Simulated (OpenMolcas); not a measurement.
# Fe³⁺ among point charges: CASSCF and CASPT2 levels and susceptibility

How does a field of 8 point charges split the states of Fe³⁺, and what χT follows?

The numbers are computed with OpenMolcas 26.06 (state-averaged CASSCF and CASPT2, spin-orbit coupling by RASSI with atomic mean-field integrals), except any that are marked as measured or tabulated.

## Step 1: Starting point

```
Species                           : Fe³⁺ (iron, Z = 26, 23 electrons)
Basis                             : ANO-RCC-VDZP [5s4p2d1f], 34 functions
Scalar Hamiltonian                : DKH2, point nucleus
Inactive shells                   : 1s 2s 2p 3s 3p
Active space                      : 5 electrons in 5 orbitals (3d)
Some configurations of this space : 3d⁵
Orbitals                          : optimised for each spin and parity, averaged over all roots
```

Outer shells as boxes (Hund's rule):

3d5
```
3d [↑ ][↑ ][↑ ][↑ ][↑ ]
```

The ion sits among 8 point charges of -1.6 e arranged as a cube (Oh), 1.83 Å from the ion.

The work runs as a chain of OpenMolcas steps in one folder; each step below is one input file. Labels, J, g values, rates, χT and fits are worked out afterwards by a script from the matrices that RASSI stores. The input lists half of the charges; inversion (Group=XYZ) makes the rest.

## Step 2: One- and two-electron integrals

a.inp

```
&GATEWAY
Coord
1

Fe 0.0 0.0 0.0
Basis=ANO-RCC-VDZP
Group=XYZ
NoMove
AngMom=0.0 0.0 0.0
AMFI
XField
4 Angstrom 0
1.056551 1.056551 1.056551 -1.600000
1.056551 1.056551 -1.056551 -1.600000
1.056551 -1.056551 1.056551 -1.600000
1.056551 -1.056551 -1.056551 -1.600000
&SEWARD
```

Launch:

```sh
OMP_NUM_THREADS=1 MOLCAS_MEM=1689 MOLCAS_PROJECT=a pymolcas a.inp > a.log
```

Log:

```text
Basis set label: FE.ANO-RCC...5S4P2D1F.

      Electronic valence basis set:
      ------------------
      Associated Effective Charge  26.000000 au
      Associated Actual Charge     26.000000 au
      Nuclear Model: Point charge

      Shell  nPrim  nBasis  Cartesian Spherical Contaminant
         s      21       5        X
         p      15       4        X
         d      10       2                 X
         f       6       1                 X
                  Relativistic Douglas-Kroll-Hess integrals:
                    - DKH order of Hamiltonian: 2
                    - DKH order of Properties : 0
                  Atomic mean-field integrals
```

## Step 3: CASSCF: sextets of even parity, 1 root

a.inp

```
&RASSCF
FileOrb=start.orb
Symmetry=1
Spin=6
nActEl=5 0 0
Inactive=3 6
Ras2=5 0
CIRoot=1 1 1
SDav=1
CIMx=300
Iter=120 100
PrWF=0.3
OrbListing=Nothing
MaxOrb=0
>>> COPY $Project.JobIph JOB001
```

start.orb holds the contracted functions of the basis, ordered by shell, or the orbitals of the step before.

Log, shortened:

```text
[...]
      Number of active orbitals                  5
[...]
      Spin quantum number                      2.5
[...]
      Active orbitals                            5   0
[...]
      Number of CSFs                             1
      Number of root(s) required                 1
[...]
      Convergence after  8 iterations
[...]
      Natural orbitals and occupation numbers for root  1
      sym 1:   1.000000   1.000000   1.000000   1.000000   1.000000
::    RASSCF root number  1 Total energy:  -1280.58572655
```

## Step 4: Reference wave functions, quartets of even parity, 24 roots

a.inp

```
&RASSCF
FileOrb=start.orb
Symmetry=1
Spin=4
nActEl=5 0 0
Inactive=3 6
Ras2=5 0
CIRoot=24 24 1
SDav=24
CIMx=300
Iter=120 100
PrWF=0.3
OrbListing=Nothing
MaxOrb=0
>>> COPY $Project.JobIph JOB002
```

Log, shortened:

```text
[...]
      Number of active orbitals                  5
[...]
      Spin quantum number                      1.5
[...]
      Active orbitals                            5   0
[...]
      Number of CSFs                            24
      Number of root(s) required                24
[...]
      Convergence after  7 iterations
[...]
      Natural orbitals and occupation numbers for root  1
      sym 1:   0.954147   0.307469   1.696268   0.984746   1.057370
      Natural orbitals and occupation numbers for root  2
      sym 1:   0.459414   0.797335   1.556576   1.200619   0.986056
      Natural orbitals and occupation numbers for root  3
      sym 1:   0.460621   0.793947   1.553232   1.203983   0.988217
::    RASSCF root number  1 Total energy:  -1280.42446858
::    RASSCF root number  2 Total energy:  -1280.42446858
::    RASSCF root number  3 Total energy:  -1280.42446858
[...]
::    RASSCF root number 21 Total energy:  -1280.29901354
::    RASSCF root number 22 Total energy:  -1280.29891232
::    RASSCF root number 23 Total energy:  -1280.29891232
::    RASSCF root number 24 Total energy:  -1280.29891232
```

## Step 5: CASSCF: doublets of even parity, 75 roots

a.inp

```
&RASSCF
FileOrb=start.orb
Symmetry=1
Spin=2
nActEl=5 0 0
Inactive=3 6
Ras2=5 0
CIRoot=75 75 1
SDav=75
CIMx=300
Iter=120 100
PrWF=0.3
OrbListing=Nothing
MaxOrb=0
>>> COPY $Project.JobIph JOB003
```

Launch:

```sh
OMP_NUM_THREADS=1 MOLCAS_MEM=1689 MOLCAS_PROJECT=a pymolcas a.inp > a.log
```

Log, shortened:

```text
[...]
      Number of active orbitals                  5
[...]
      Spin quantum number                      0.5
[...]
      Active orbitals                            5   0
[...]
      Number of CSFs                            75
      Number of root(s) required                75
[...]
      Convergence after  7 iterations
[...]
      Natural orbitals and occupation numbers for root  1
      sym 1:   0.433775   0.950193   1.638341   1.551374   0.426318
      Natural orbitals and occupation numbers for root  2
      sym 1:   0.406940   0.415403   1.630323   1.574143   0.973191
      Natural orbitals and occupation numbers for root  3
      sym 1:   1.633805   0.431860   1.561020   0.956892   0.416424
::    RASSCF root number  1 Total energy:  -1280.35503940
::    RASSCF root number  2 Total energy:  -1280.35503940
::    RASSCF root number  3 Total energy:  -1280.35503940
[...]
::    RASSCF root number 27 Total energy:  -1280.29155017
::    RASSCF root number 28 Total energy:  -1280.29155017
::    RASSCF root number 29 Total energy:  -1280.28899712
::    RASSCF root number 30 Total energy:  -1280.28899712
```

## Step 6: RASSI: spin-orbit coupling between the states

a.inp

```
&RASSI
NrOfJobIphs=3 1 24 75
1
1 2 3 4 5 6 7 8 9 10 11 12 13 14 15 16 17 18 19 20 21 22 23 24
1 2 3 4 5 6 7 8 9 10 11 12 13 14 15 16 17 18 19 20 21 22 23 24 25 26 27
28 29 30 31 32 33 34 35 36 37 38 39 40 41 42 43 44 45 46 47 48 49 50 51
52 53 54 55 56 57 58 59 60 61 62 63 64 65 66 67 68 69 70 71 72 73 74 75
IphNames
JOB001
JOB002
JOB003
EJob
SpinOrbit
DIPRint=1.0
SOCoupling=1000.0
Subsets=2
Property=9
'ANGMOM' 1 'ANGMOM' 2 'ANGMOM' 3 'MLTPL  1' 1 'MLTPL  1' 2 'MLTPL  1' 3
'AMFI' 1 'AMFI' 2 'AMFI' 3
SOProperty=3
'ANGMOM' 1 'ANGMOM' 2 'ANGMOM' 3
```

Log, shortened:

```text
SPIN-FREE ENERGIES:
  (Shifted by EMIN (a.u.) =      -1280.5857265540)
 SF State       Relative EMIN(au)   Rel lowest level(eV)    D:o, cm**(-1)      L_eff
     1             0.0000000000        0.0000000000              0.0000         0.0
     2             0.1612579696        4.3880528962          35392.0334         3.6
     3             0.1612579696        4.3880528962          35392.0334         3.6
     4             0.1612579696        4.3880528962          35392.0334         3.6
     5             0.1688153527        4.5936997660          37050.6873         4.0
     6             0.1689367038        4.5970018974          37077.3208         4.0
     7             0.1689367038        4.5970018974          37077.3208         4.0
     8             0.1689367038        4.5970018974          37077.3208         4.0
     9             0.1693685183        4.6087521698          37172.0931         4.0
    10             0.1693685183        4.6087521698          37172.0931         4.0
[...]
Eigenvalues of complex Hamiltonian:
   -----------------------------------
  (Shifted by EMIN (a.u.) =      -1280.5857265540)
 SO State       Relative EMIN(au)   Rel lowest level(eV)    D:o, cm**(-1)     J-value
     1            -0.0001312654        0.0000000000              0.0000         1.9
     2            -0.0001312654        0.0000000000              0.0000         2.2
     3            -0.0001312654        0.0000000000              0.0000         1.9
     4            -0.0001312654        0.0000000000              0.0000         1.9
     5            -0.0001312643        0.0000000299              0.0002         2.0
     6            -0.0001312643        0.0000000299              0.0002         2.0
     7             0.1609015737        4.3819267837          35342.6230         3.0
     8             0.1609015737        4.3819267837          35342.6230         3.0
     9             0.1609621145        4.3835741830          35355.9102         2.9
    10             0.1609621145        4.3835741830          35355.9102         3.4
    11             0.1609621145        4.3835741830          35355.9102         3.2
[...]
```

These steps took 20 s in all on 1 thread of Arm Neoverse V2, shared host.

Spin-free states, with their symmetry labels:

```
state  degeneracy  E (cm-1)  free-ion L (%)
  6A1           1         0         S (100)
  4T1           3     35392          G (81)
  4A1           1     37051         G (100)
  4T2           3     37077          G (98)
   4E           2     37172         G (100)
  4T1           3     44657          P (82)
  4T2           3     45887          D (97)
   4E           2     46072         D (100)
  2T2           3     50630          I (79)
  2T1           3     51716          I (91)
  2A2           1     51814          I (88)
  2T2           3     52458          I (93)
  2A1           1     52755         I (100)
   2E           2     52841          I (98)
  2T2           3     57379          D (58)
   2E           2     59372          D (86)
  2T1           3     60807          F (86)
  4A2           1     61240         F (100)
  2A2           1     62382          F (88)
  2T2           3     62452          F (45)
  4T1           3     62926         F (100)
  4T2           3     62948          F (96)
  2T1           3     64564          H (86)
   2E           2     65125          H (51)
```

With spin-orbit coupling:

| E (cm-1) | Degeneracy | Label | 2S+1 | g |
| --- | --- | --- | --- | --- |
| 0.0 | 6 |  | 6 |  |
| 35343 | 2 | Γ6 | 4 | 2.90 2.90 2.90 |
| 35356 | 4 | Γ8 | 4 |  |
| 35405 | 2 | Γ7 | 4 | 2.42 2.42 2.42 |
| 35416 | 4 | Γ8 | 4 |  |
| 37020 | 2 | Γ6 | 4 | 2.58 2.58 2.58 |
| 37031 | 4 | Γ8 | 4 |  |
| 37050 | 4 | Γ8 | 4 |  |
| 37090 | 4 | Γ8 | 4 |  |
| 37124 | 2 | Γ7 | 4 | 0.61 0.61 0.61 |
| 37181 | 2 | Γ7 | 4 | 0.32 0.32 0.32 |
| 37186 | 2 | Γ6 | 4 | 3.02 3.02 3.02 |
| 37190 | 4 | Γ8 | 4 |  |
| 44353 | 4 | Γ8 | 4 |  |
| 44363 | 2 | Γ7 | 4 | 2.48 2.48 2.48 |
| 44436 | 4 | Γ8 | 4 |  |
| 44583 | 2 | Γ6 | 4 | 2.55 2.55 2.55 |
| 45693 | 2 | Γ7 | 4 | 4.21 4.21 4.21 |
| 45906 | 4 | Γ8 | 4 |  |
| 46070 | 2 | Γ6 | 4 | 0.13 0.13 0.13 |
| 46113 | 2 | Γ6 | 4 | 3.08 3.08 3.08 |
| 46218 | 4 | Γ8 | 4 |  |
| 46274 | 4 | Γ8 | 4 |  |
| 46304 | 2 | Γ7 | 4 | 2.36 2.36 2.36 |

The table of states holds 24 of 43 computed; the rest, higher up, is left out. Principal g values are given for doublets only; a zero marks a field direction without first-order Zeeman splitting.

Powder χT (cm³ K/mol): 4.39 at 2 K, 4.39 at 5 K, 4.39 at 10 K, 4.39 at 20 K, 4.39 at 50 K, 4.39 at 100 K, 4.39 at 150 K, 4.39 at 200 K, 4.39 at 250 K, 4.39 at 300 K.

A ligand-field fit to the states below 45000 cm-1 gives 10Dq = -4019 cm-1, B = 1312 cm-1 and C = 4824 cm-1 (C/B = 3.68), with a deviation of 75 cm-1.

(Continued in part 2 of 2.)
